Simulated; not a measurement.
# MgS2I3: what a guessed cell relaxes into, part 2 of 4

The task: take a trial cell of MgS2I3 to zero force and stress.

DFT PBE, scalar-relativistic, plane waves, PAW.

## (3) Rough relaxation on the coarse mesh

File input.yaml:

```yaml
crystal:
  lattice:
    - [4.10030365, 0.0, 0.0]
    - [0.0, 4.10030365, 0.0]
    - [0.0, 0.0, 13.70652591]
  atoms:
    - { symbol: Mg, position: [0.5, 0.5, 0.5] }
    - { symbol: S, position: [0.5, 0.5, 0.84736025] }
    - { symbol: S, position: [0.5, 0.5, 0.15263975] }
    - { symbol: I, position: [0.0, 0.0, 0.0] }
    - { symbol: I, position: [0.0, 0.0, 0.71455228] }
    - { symbol: I, position: [0.0, 0.0, 0.28544772] }
basis:
  ecutwfc: 420
kpoints:
  mp_grid: { grid: [4, 4, 2] }
hamiltonian:
  xc: pbe
scf:
  occupations: { method: gaussian, width: 0.1 }
  lower_state_search: "off"
output:
  forces: true
  stress: true
  eigenvalues: true
relax:
  adjacent_minimum: "off"
  f_tol: 0.04
  max_steps: 70
  cell: { stress_tol: 0.4 }
```

On the command line:

```
$ dft run input.yaml --threads 1 --pin off --max-ram 2048MiB --backend cpu --events-out ev --progress --plain --runs-dir out
```

The log of the run:

```text
Warning: RAYON_NUM_THREADS=1 ignored (pool sized by the plan → 1); use --threads N
Engine: dft, x86_64-unknown-linux-gnu
Pseudopotentials: kind: paw
Pseudopotential: Mg, paw, valence charge 10, recommended cutoff 420 eV (normal), Mg.paw
Pseudopotential: S, paw, valence charge 6, recommended cutoff 420 eV (normal), S.paw
Pseudopotential: I, paw, valence charge 17, recommended cutoff 420 eV (normal), I.paw
Functional definition: PBE
  parameter kappa = 0.804
  parameter beta = 0.06672455060314922
  exchange = pbe_x(kappa = kappa, mu = beta*pi^2/3)
  correlation = pbe_c(beta = beta)
Crystal: 6 atoms, lattice volume = 230.441 Å³
Basis set: ecut = 420 eV, 4509 PW (Γ), exchange–correlation on 60×60×192 points (8 copies of the dense FFT grid, shifted against one another)
Bands: 44, of which v1, the nominal top of the filled ones, is band 37 counted from 1 (36 counted from 0)
Symmetry: 16 space group operations
Space group: P4/mmm (ITA 123), of the structure as read, at distance tolerance 6.1e-5 Å
k-points: 12 of 32
Non-local potential: Mg, projectors of the file, l = 0: 3, l = 1: 2, l = 2: 1
Non-local potential: S, projectors of the file, l = 0: 2, l = 1: 2, l = 2: 2
Non-local potential: I, projectors of the file, l = 0: 2, l = 1: 2, l = 2: 2, l = 3: 2
PAW form: soft (Blöchl's): semilocal exchange-correlation on the pseudo side does not see the compensation charge
PAW one-centre angular grid: Mg, 110 points (default); XC on 64 Gauss nodes
PAW one-centre angular grid: S, 110 points (default); XC on 64 Gauss nodes
PAW one-centre angular grid: I, 590 points (default); XC on 64 Gauss nodes
Initial density: superposition of atomic densities (neutral atoms: chi_scale 0, normalization atom), corrected by the library's trained network
Initial wavefunctions: pseudopotential atomic-orbital guess
Functional: x = pbe(κ = 0.804, μ = 0.2195149727645171), c = pbe(β = 0.06672455060314922)
SCF iter   1: F=—  HF=-26260.953127 eV  |F-HF|=—  |Δ(HF+E_count)|=         —  Δρ=3.23e-3  dr2=1.60e-1  ethr=1.77e-3  ⟨swp⟩=10.1  Hψ=2332  notcnv=0
preconditioner: auto → Kerker (q_TF=auto, 2.253 Å⁻¹)  [metal: Δε(μ)=0.009 eV  Ē_g=7.024 eV  σ=0.100 eV  W_gap=0.05  n_scr=48 (ndim 8)  ℏωp=14.5 eV  f_vac=0.008  D(μ)=12.34/eV (n_scr^D=104)]
SCF iter   2: F=—  HF=-26260.946655 eV  |F-HF|=—  |Δ(HF+E_count)|=   6.47e-3  Δρ=1.95e-3  dr2=5.82e-2  ethr=2.19e-4  ⟨swp⟩=1.0  Hψ=624  notcnv=0
SCF iter   3: F=—  HF=-26260.943149 eV  |F-HF|=—  |Δ(HF+E_count)|=   3.51e-3  Δρ=4.48e-4  dr2=7.32e-4  ethr=7.98e-5  ⟨swp⟩=1.0  Hψ=521  notcnv=0
SCF iter   4: F=—  HF=-26260.943184 eV  |F-HF|=—  |Δ(HF+E_count)|=   3.44e-5  Δρ=2.43e-4  dr2=3.02e-4  ethr=1.00e-6  ⟨swp⟩=2.8  Hψ=1046  notcnv=0
SCF iter   5: F=—  HF=-26260.943202 eV  |F-HF|=—  |Δ(HF+E_count)|=   1.81e-5  Δρ=9.09e-5  dr2=1.02e-4  ethr=4.14e-7  ⟨swp⟩=2.3  Hψ=659  notcnv=0
SCF iter   6: F=—  HF=-26260.943202 eV  |F-HF|=—  |Δ(HF+E_count)|=   4.43e-8  Δρ=3.34e-5  dr2=7.38e-6  ethr=1.40e-7  ⟨swp⟩=2.0  Hψ=636  notcnv=0
SCF iter   7: F=—  HF=-26260.943393 eV  |F-HF|=—  |Δ(HF+E_count)|=   1.91e-4  Δρ=9.50e-6  dr2=6.99e-7  ethr=1.01e-8  ⟨swp⟩=2.0  Hψ=736  notcnv=0
SCF iter   8: F=-26260.943393 eV  HF=-26260.943393 eV  |F-HF|=1.38e-8  |Δ(HF+E_count)|=   2.41e-7  Δρ=4.33e-6  dr2=9.71e-8  ethr=1.37e-10  ⟨swp⟩=9.9  Hψ=2294  notcnv=0
SCF 1 converged in 8 iterations: F = -26260.943393 eV  dr2 = 9.71e-8
relax step   1: F+E_penalty+E_count = -26260.94339291 eV  Δ(F+E_penalty+E_count) = +0.000e0 eV  max|allowed force component| = 1.723e-1 eV/Å  Δτ_max = 0.0000 Å  P = -4.985 GPa  Ω = 230.441 Å³  (8 SCF iters, dr2 threshold 1.00e-7 eV, accepted)
Crystal: 6 atoms, lattice volume = 202.620 Å³
Basis set: ecut = 420 eV, 4003 PW (Γ), exchange–correlation on 60×60×192 points (8 copies of the dense FFT grid, shifted against one another)
Initial density: handed on by an earlier stage of this run
Initial wavefunctions: those handed on with the density
SCF iter   1: F=—  HF=-26262.112864 eV  |F-HF|=—  |Δ(HF+E_count)|=         —  Δρ=1.25e-2  dr2=5.75e0  ethr=3.10e-3  ⟨swp⟩=8.6  Hψ=2046  notcnv=0
preconditioner: auto → Kerker (q_TF=auto, 2.301 Å⁻¹)  [metal: Δε(μ)=0.078 eV  Ē_g=7.217 eV  σ=0.100 eV  W_gap=0.39  n_scr=40 (ndim 8)  ℏωp=15.4 eV  f_vac=0.000  D(μ)=10.16/eV (n_scr^D=92)]
SCF iter   2: F=—  HF=-26261.952060 eV  |F-HF|=—  |Δ(HF+E_count)|=   1.61e-1  Δρ=7.14e-3  dr2=2.15e0  ethr=3.10e-3  ⟨swp⟩=1.5  Hψ=631  notcnv=0  defer=4
SCF iter   3: F=—  HF=-26261.862228 eV  |F-HF|=—  |Δ(HF+E_count)|=   8.98e-2  Δρ=2.61e-3  dr2=2.37e-2  ethr=2.95e-3  ⟨swp⟩=1.6  Hψ=527  notcnv=0  defer=4
SCF iter   4: F=—  HF=-26261.861088 eV  |F-HF|=—  |Δ(HF+E_count)|=   1.14e-3  Δρ=9.45e-4  dr2=9.59e-3  ethr=3.25e-5  ⟨swp⟩=2.1  Hψ=822  notcnv=0  defer=7
SCF iter   5: F=—  HF=-26261.860604 eV  |F-HF|=—  |Δ(HF+E_count)|=   4.84e-4  Δρ=4.54e-4  dr2=2.47e-3  ethr=1.31e-5  ⟨swp⟩=1.0  Hψ=519  notcnv=0  defer=7
SCF iter   6: F=—  HF=-26261.860627 eV  |F-HF|=—  |Δ(HF+E_count)|=   2.27e-5  Δρ=1.97e-4  dr2=1.91e-4  ethr=3.38e-6  ⟨swp⟩=1.3  Hψ=523  notcnv=0  defer=7
SCF iter   7: F=—  HF=-26261.860690 eV  |F-HF|=—  |Δ(HF+E_count)|=   6.26e-5  Δρ=5.94e-5  dr2=1.38e-5  ethr=2.62e-7  ⟨swp⟩=2.0  Hψ=764  notcnv=0  defer=8
SCF iter   8: F=—  HF=-26261.860690 eV  |F-HF|=—  |Δ(HF+E_count)|=   1.67e-7  Δρ=1.77e-5  dr2=1.18e-6  ethr=1.89e-8  ⟨swp⟩=2.0  Hψ=800  notcnv=0  defer=8
SCF iter   9: F=-26261.860690 eV  HF=-26261.860690 eV  |F-HF|=5.28e-8  |Δ(HF+E_count)|=   1.79e-7  Δρ=6.12e-6  dr2=1.71e-7  ethr=8.22e-10  ⟨swp⟩=11.3  Hψ=2242  notcnv=0
SCF 2 converged in 9 iterations: F = -26261.860690 eV  dr2 = 1.71e-7
relax step   2: F+E_penalty+E_count = -26261.86068994 eV  Δ(F+E_penalty+E_count) = -9.173e-1 eV  max|allowed force component| = 5.935e-1 eV/Å  Δτ_max = 0.0711 Å  P = -4.613 GPa  Ω = 202.620 Å³  energy of the carried Pulay correction = +1.736e-3 eV  (9 SCF iters, dr2 threshold 6.00e-7 eV, accepted)
Crystal: 6 atoms, lattice volume = 181.259 Å³
Basis set: ecut = 420 eV, 3545 PW (Γ), exchange–correlation on 60×60×192 points (8 copies of the dense FFT grid, shifted against one another)
SCF iter   1: F=—  HF=-26263.013997 eV  |F-HF|=—  |Δ(HF+E_count)|=         —  Δρ=1.20e-2  dr2=2.87e0  ethr=3.10e-3  ⟨swp⟩=8.9  Hψ=2125  notcnv=0
preconditioner: auto → Kerker (q_TF=auto, 2.345 Å⁻¹)  [metal: Δε(μ)=0.025 eV  Ē_g=7.683 eV  σ=0.100 eV  W_gap=0.14  n_scr=40 (ndim 8)  ℏωp=16.3 eV  f_vac=0.000  D(μ)=8.43/eV (n_scr^D=74)]
SCF iter   2: F=—  HF=-26262.908215 eV  |F-HF|=—  |Δ(HF+E_count)|=   1.06e-1  Δρ=7.54e-3  dr2=1.36e0  ethr=3.10e-3  ⟨swp⟩=1.0  Hψ=624  notcnv=0  defer=2
SCF iter   3: F=—  HF=-26262.818927 eV  |F-HF|=—  |Δ(HF+E_count)|=   8.93e-2  Δρ=1.75e-3  dr2=2.24e-2  ethr=1.86e-3  ⟨swp⟩=1.4  Hψ=522  notcnv=0  defer=5
SCF iter   4: F=—  HF=-26262.818878 eV  |F-HF|=—  |Δ(HF+E_count)|=   4.94e-5  Δρ=8.24e-4  dr2=4.78e-3  ethr=3.07e-5  ⟨swp⟩=2.0  Hψ=648  notcnv=0  defer=9
SCF iter   5: F=—  HF=-26262.818439 eV  |F-HF|=—  |Δ(HF+E_count)|=   4.39e-4  Δρ=2.52e-4  dr2=6.10e-4  ethr=6.54e-6  ⟨swp⟩=2.3  Hψ=687  notcnv=0  defer=9
SCF iter   6: F=—  HF=-26262.818436 eV  |F-HF|=—  |Δ(HF+E_count)|=   3.26e-6  Δρ=9.25e-5  dr2=3.53e-5  ethr=8.36e-7  ⟨swp⟩=2.0  Hψ=672  notcnv=0  defer=9
SCF iter   7: F=—  HF=-26262.818508 eV  |F-HF|=—  |Δ(HF+E_count)|=   7.25e-5  Δρ=3.10e-5  dr2=2.85e-6  ethr=4.84e-8  ⟨swp⟩=2.0  Hψ=882  notcnv=0  defer=9
SCF iter   8: F=-26262.818508 eV  HF=-26262.818509 eV  |F-HF|=3.87e-8  |Δ(HF+E_count)|=   4.31e-7  Δρ=9.11e-6  dr2=3.16e-7  ethr=8.22e-10  ⟨swp⟩=12.8  Hψ=2443  notcnv=0
SCF 3 converged in 8 iterations: F = -26262.818508 eV  dr2 = 3.16e-7
relax step   3: F+E_penalty+E_count = -26262.81850848 eV  Δ(F+E_penalty+E_count) = -9.578e-1 eV  max|allowed force component| = 1.235e0 eV/Å  Δτ_max = 0.1658 Å  P = -3.741 GPa  Ω = 181.259 Å³  energy of the carried Pulay correction = +3.229e-3 eV  (8 SCF iters, dr2 threshold 6.00e-7 eV, accepted)
[... from here on, the SCF cycles and remarks between the steps are left out ...]
relax step   4: F+E_penalty+E_count = -26263.74720576 eV  Δ(F+E_penalty+E_count) = -9.287e-1 eV  max|allowed force component| = 1.427e0 eV/Å  Δτ_max = 0.1950 Å  P = -2.335 GPa  Ω = 167.686 Å³  energy of the carried Pulay correction = +4.261e-3 eV  (7 SCF iters, dr2 threshold 6.00e-7 eV, accepted)
relax step   5: F+E_penalty+E_count = -26264.40740272 eV  Δ(F+E_penalty+E_count) = -6.602e-1 eV  max|allowed force component| = 8.970e-1 eV/Å  Δτ_max = 0.1938 Å  P = -1.044 GPa  Ω = 161.929 Å³  energy of the carried Pulay correction = +4.720e-3 eV  (7 SCF iters, dr2 threshold 6.00e-7 eV, accepted)
relax step   6: F+E_penalty+E_count = -26264.73763113 eV  Δ(F+E_penalty+E_count) = -3.302e-1 eV  max|allowed force component| = 5.263e-1 eV/Å  Δτ_max = 0.1951 Å  P = +1.492 GPa  Ω = 158.080 Å³  energy of the carried Pulay correction = +5.035e-3 eV  (7 SCF iters, dr2 threshold 6.00e-7 eV, accepted)
relax step   7: F+E_penalty+E_count = -26265.15994193 eV  Δ(F+E_penalty+E_count) = -4.223e-1 eV  max|allowed force component| = 1.880e0 eV/Å  Δτ_max = 0.1918 Å  P = +2.739 GPa  Ω = 161.241 Å³  energy of the carried Pulay correction = +4.776e-3 eV  (10 SCF iters, dr2 threshold 6.00e-7 eV, accepted)
relax step   8: F+E_penalty+E_count = -26265.68922610 eV  Δ(F+E_penalty+E_count) = -5.293e-1 eV  max|allowed force component| = 4.865e-1 eV/Å  Δτ_max = 0.1950 Å  P = +4.338 GPa  Ω = 164.288 Å³  energy of the carried Pulay correction = +4.530e-3 eV  (8 SCF iters, dr2 threshold 6.00e-7 eV, accepted)
relax step   9: F+E_penalty+E_count = -26265.94671431 eV  Δ(F+E_penalty+E_count) = -2.575e-1 eV  max|allowed force component| = 6.354e-1 eV/Å  Δτ_max = 0.0927 Å  P = +0.989 GPa  Ω = 184.009 Å³  energy of the carried Pulay correction = +3.028e-3 eV  (10 SCF iters, dr2 threshold 6.00e-7 eV, accepted)
relax step  10: F+E_penalty+E_count = -26265.95026729 eV  Δ(F+E_penalty+E_count) = -3.553e-3 eV  max|allowed force component| = 9.120e-1 eV/Å  Δτ_max = 0.0603 Å  P = -0.872 GPa  Ω = 191.526 Å³  energy of the carried Pulay correction = +2.492e-3 eV  (9 SCF iters, dr2 threshold 6.00e-7 eV, accepted)
relax step  11: F+E_penalty+E_count = -26266.00536518 eV  Δ(F+E_penalty+E_count) = -5.510e-2 eV  max|allowed force component| = 4.156e-2 eV/Å  Δτ_max = 0.0720 Å  P = +0.125 GPa  Ω = 194.125 Å³  energy of the carried Pulay correction = +2.311e-3 eV  (8 SCF iters, dr2 threshold 6.00e-7 eV, accepted)
relax step  12: F+E_penalty+E_count = -26266.00923175 eV  Δ(F+E_penalty+E_count) = -3.867e-3 eV  max|allowed force component| = 9.261e-2 eV/Å  Δτ_max = 0.0363 Å  P = +0.165 GPa  Ω = 196.916 Å³  energy of the carried Pulay correction = +2.120e-3 eV  (8 SCF iters, dr2 threshold 1.08e-7 eV, accepted)
relax step  13: F+E_penalty+E_count = -26266.01213079 eV  Δ(F+E_penalty+E_count) = -2.899e-3 eV  max|allowed force component| = 3.337e-2 eV/Å  Δτ_max = 0.0226 Å  P = -0.008 GPa  Ω = 200.734 Å³  energy of the carried Pulay correction = +1.862e-3 eV  (8 SCF iters, dr2 threshold 5.36e-7 eV, accepted)
Basis set: ecut = 420 eV, 3907 PW (Γ), exchange–correlation on 54×54×180 points (8 copies of the dense FFT grid, shifted against one another)
Initial wavefunctions: pseudopotential atomic-orbital guess (no wavefunctions were taken with the density)
iter 1 solved again at ethr=4.29e-7 eV; its pass at ethr=3.10e-3 eV (dr2=3.13e-4 eV) is discarded
SCF iter   1: F=—  HF=-26266.010403 eV  |F-HF|=—  |Δ(HF+E_count)|=         —  Δρ=7.59e-5  dr2=1.72e-6  ethr=4.29e-7  ⟨swp⟩=3.2  Hψ=3631  notcnv=0
preconditioner: auto → LDOS  [metal: Δε(μ)=0.054 eV  Ē_g=8.775 eV  σ=0.100 eV  W_gap=0.30  n_scr=48 (ndim 8)  ℏωp=15.5 eV  f_vac=0.130  D(μ)=4.21/eV (n_scr^D=26)  β→1.0]
SCF iter   2: F=—  HF=-26266.010200 eV  |F-HF|=—  |Δ(HF+E_count)|=   2.02e-4  Δρ=1.73e-5  dr2=3.96e-7  ethr=2.36e-9  ⟨swp⟩=2.1  Hψ=957  notcnv=0
SCF iter   3: F=—  HF=-26266.010200 eV  |F-HF|=—  |Δ(HF+E_count)|=   2.68e-7  Δρ=4.51e-6  dr2=5.79e-8  ethr=5.42e-10  ⟨swp⟩=2.0  Hψ=948  notcnv=0
SCF iter   4: F=—  HF=-26266.010200 eV  |F-HF|=—  |Δ(HF+E_count)|=   2.10e-8  Δρ=1.16e-6  dr2=6.33e-9  ethr=7.93e-11  ⟨swp⟩=2.0  Hψ=880  notcnv=0
SCF iter   5: F=-26266.010200 eV  HF=-26266.010200 eV  |F-HF|=4.91e-10  |Δ(HF+E_count)|=  7.46e-10  Δρ=3.74e-7  dr2=6.71e-10  ethr=5.26e-12  ⟨swp⟩=7.2  Hψ=2099  notcnv=0
SCF 14 converged in 5 iterations: F = -26266.010200 eV  dr2 = 6.71e-10
relax step  14: F+E_penalty+E_count = -26266.01020003 eV  Δ(F+E_penalty+E_count) = +1.931e-3 eV  max|allowed force component| = 3.339e-2 eV/Å  Δτ_max = 0.0000 Å  P = -0.009 GPa  Ω = 200.734 Å³  stress off target by 1.12e-2 GPa  SCF on the basis re-selected at this cell (its energy is not comparable with the rows above)  (5 SCF iters)
basis re-selected at this cell: Δ(F+E_penalty+E_count) = +1.931e-3 eV, ΔP = -0.001 GPa vs the last step (what re-selecting the basis moved, of the pressure what is left beyond the Pulay correction that the steps carried, after the strain that the cell walked since its last selection, with what the two solves' SCF thresholds leave and, on support functions, any second-order correction that the steps lacked; it is no measure of the basis error at this ecutwfc). The dense FFT grid was sized anew with the basis: this SCF ran on 27×27×90 points, the steps before it on 30×30×96, so part of this shift can come from that change (see relax.cell in the input reference). This SCF's stress stands 1.12e-2 GPa from its target on what of the cell is left free (relax.cell.stress_tol is 4.00e-1 GPa) and its largest allowed force component is 3.34e-2 eV/Å (relax.f_tol is 4.00e-2 eV/Å): within both
SCF converged after 5 iterations
Free energy (F): -26266.010200 eV
Harris-Foulkes:  -26266.010200 eV  (|F-HF|=4.91e-10)
Internal energy: -26265.989130 eV  (E = F + TS)
E sigma→0 (E₀):  -26265.999665 eV
Entropy (-TS):   -0.021070 eV (-3.512 meV/atom)
Fermi energy:    5.222599 eV
--- Per-component energies (eV) ---
  E_band       = -1587.356383
  E_kinetic    = 851.487107
  E_local      = -8749.410521  (includes V_loc(G=0)·N_el)
  E_nonlocal   = -121.554498
  E_hartree    = 4155.122330
  E_xc         = -604.208169
  E_vxc        = -593.708722  (∫ρ·V_xc dr)
  E_paw        = -15939.427951  (= ΣΔE_a)
  E_vpaw       = -1284.415429  (= ΣTr[D̂ρ^β])
  E_aug_tail   = -0.000045  (compensation charges beyond the density's cutoff)
  E_ewald      = -5857.997383
  E_smearing   = -0.021070  (= −TS)
  E_closure    = 0.000000  (closes the sum)
  Σ components = -26266.010200   (vs F -26266.010200, Δ=0.00e0)
--- Forces (eV/Å), atoms counted from 1 ---
  atom   1  Mg     0.00000000     0.00000000     0.00000000
  atom   2  S     -0.00000000     0.00000000    -0.01469831
  atom   3  S      0.00000000    -0.00000000     0.01469831
  atom   4  I      0.00000000     0.00000000     0.00000000
  atom   5  I     -0.00000000     0.00000000    -0.03339038
  atom   6  I      0.00000000    -0.00000000     0.03339038
  max |Σ_I F_I| component: 2.58e-26 eV/Å
--- Stress (GPa, compression-positive) ---
       -0.011228       0.000000      -0.000000
        0.000000      -0.011228       0.000000
       -0.000000       0.000000      -0.005812
  P = ⅓ Tr σ = -0.0094 GPa (-0.094 kbar)
--- Band table (eV; the first three rows and the last of 12) ---
  k-point 0: bands = ["-72.3565", "-40.8574", "-40.8523", "-40.8110", "-40.8110", "-40.8080", "-39.3207", "-39.3207", "-39.3186", "-39.3186", "-39.2907", "-39.2907", "-39.2899", "-39.2899", "-39.2841", "-39.2810", "-39.1121", "-39.1073", "-39.1073", "-11.0165", "-7.4783", "-7.0260", "-6.6801", "-5.8528", "0.1569", "0.1569", "0.3394", "1.2343", "2.8974", "3.7501", "3.7702", "3.7702", "4.2660", "4.2660", "4.6433", "4.6433", "6.1261", "6.1261", "6.1325", "7.5743", "8.5784", "8.9731", "9.6205", "10.8225"]
  k-point 1: bands = ["-72.3565", "-40.8574", "-40.8523", "-40.8110", "-40.8110", "-40.8080", "-39.3207", "-39.3207", "-39.3186", "-39.3186", "-39.2908", "-39.2908", "-39.2899", "-39.2899", "-39.2841", "-39.2810", "-39.1121", "-39.1073", "-39.1073", "-11.0165", "-7.4812", "-7.0207", "-6.6801", "-5.8562", "0.1569", "0.1569", "0.4151", "1.0993", "2.9679", "3.7629", "3.7629", "3.7923", "4.2906", "4.2906", "4.6248", "4.6248", "5.9890", "6.1265", "6.1265", "7.8365", "8.5800", "8.6300", "9.6123", "11.3805"]
  k-point 2: bands = ["-72.3565", "-40.8568", "-40.8526", "-40.8112", "-40.8110", "-40.8077", "-39.3201", "-39.3201", "-39.3189", "-39.3188", "-39.2908", "-39.2907", "-39.2901", "-39.2899", "-39.2839", "-39.2808", "-39.1120", "-39.1078", "-39.1073", "-10.6505", "-7.4201", "-7.2927", "-6.8650", "-5.7070", "0.3857", "0.6652", "0.8126", "1.2441", "1.7745", "2.1939", "2.7842", "3.9619", "3.9799", "4.4468", "4.5375", "4.6491", "4.7430", "5.6232", "7.0336", "7.8298", "9.0369", "10.0129", "10.3446", "10.6429"]
  k-point 11: bands = ["-72.3565", "-40.8551", "-40.8532", "-40.8113", "-40.8113", "-40.8071", "-39.3194", "-39.3193", "-39.3183", "-39.3183", "-39.2911", "-39.2911", "-39.2902", "-39.2902", "-39.2833", "-39.2802", "-39.1118", "-39.1080", "-39.1080", "-9.7705", "-7.8187", "-6.7476", "-6.3764", "-5.3650", "-1.6468", "-1.6468", "0.7897", "1.5809", "1.5809", "2.3758", "2.3879", "2.3879", "2.8724", "3.4474", "3.4474", "4.5416", "5.1765", "6.8341", "6.8341", "7.9509", "8.0472", "8.5888", "8.5888", "11.6575"]
--- Relaxed structure (13 steps of the walk, 13 accepted, 1 SCFs on fresh bases) ---
  F+E_penalty+E_count = -26266.01020003 eV   max|allowed force component| = 3.339e-2 eV/Å   (the final SCF, on the basis selected at the relaxed cell)
  cell:  # Å, volume = 200.7343 Å³
    - [3.9748459843343364, 5.957285750112673e-34, 2.5841831463329847e-33]
    - [1.1109532885345255e-33, 3.9748459843343364, 8.935928625169008e-34]
    - [3.256274975015338e-33, 2.987108948157771e-33, 12.70518618495961]
  atoms:
    - { symbol: Mg, position: [0.5, 0.5, 0.5] }
    - { symbol: S, position: [0.5, 0.5, 0.9183293411049711] }
    - { symbol: S, position: [0.5, 0.5, 0.08167065889502911] }
    - { symbol: I, position: [9.556523223123373e-33, -2.6705062710391505e-34, 4.957006362411271e-19] }
    - { symbol: I, position: [-2.989247591935554e-33, 6.537691846354313e-34, 0.6422691132430942] }
    - { symbol: I, position: [-1.6975625745792703e-33, 6.5376918463543115e-34, 0.3577308867569062] }
```

It took 1.9 min on 1 thread of Intel Xeon Platinum 8488C (Sapphire Rapids), shared host; peak memory 0.56 GiB.

Relaxation path:

```
step  E - E(step 1) (eV/cell)  largest force component (eV/Å)  pressure (GPa)  volume (Å³)
   1                   0.0000                          0.1723           -4.98       230.44
   2                  -0.9173                          0.5935           -4.61       202.62
   3                  -1.8751                          1.2345           -3.74       181.26
   4                  -2.8038                          1.4271           -2.33       167.69
   5                  -3.4640                          0.8970           -1.04       161.93
   6                  -3.7942                          0.5263            1.49       158.08
   7                  -4.2165                          1.8804            2.74       161.24
   8                  -4.7458                          0.4865            4.34       164.29
   9                  -5.0033                          0.6354            0.99       184.01
  10                  -5.0069                          0.9120           -0.87       191.53
  11                  -5.0620                          0.0416            0.12       194.12
  12                  -5.0658                          0.0926            0.16       196.92
  13                  -5.0687                          0.0334           -0.01       200.73
  14                  -5.0668                          0.0334           -0.01       200.73
```

Step 1 is the start. Step 14 repeats the geometry before it on a plane-wave basis chosen anew for that cell, so its energy need not be comparable with the rows above.

|  | before | after | change |
| --- | --- | --- | --- |
| a (Å) | 4.100 | 3.975 | -3.1 % |
| b (Å) | 4.100 | 3.975 | -3.1 % |
| c (Å) | 13.707 | 12.705 | -7.3 % |
| volume (Å³/atom) | 38.41 | 33.46 | -12.9 % |
| shortest distance (Å) | 3.423 | 2.075 | -39.4 % |
| space group (0.01 Å) | P4/mmm | P4/mmm | same |

The run keeps the 16 symmetry operations of the start, so it could not have lowered the symmetry.

(Part 2 of 4 ends here.)
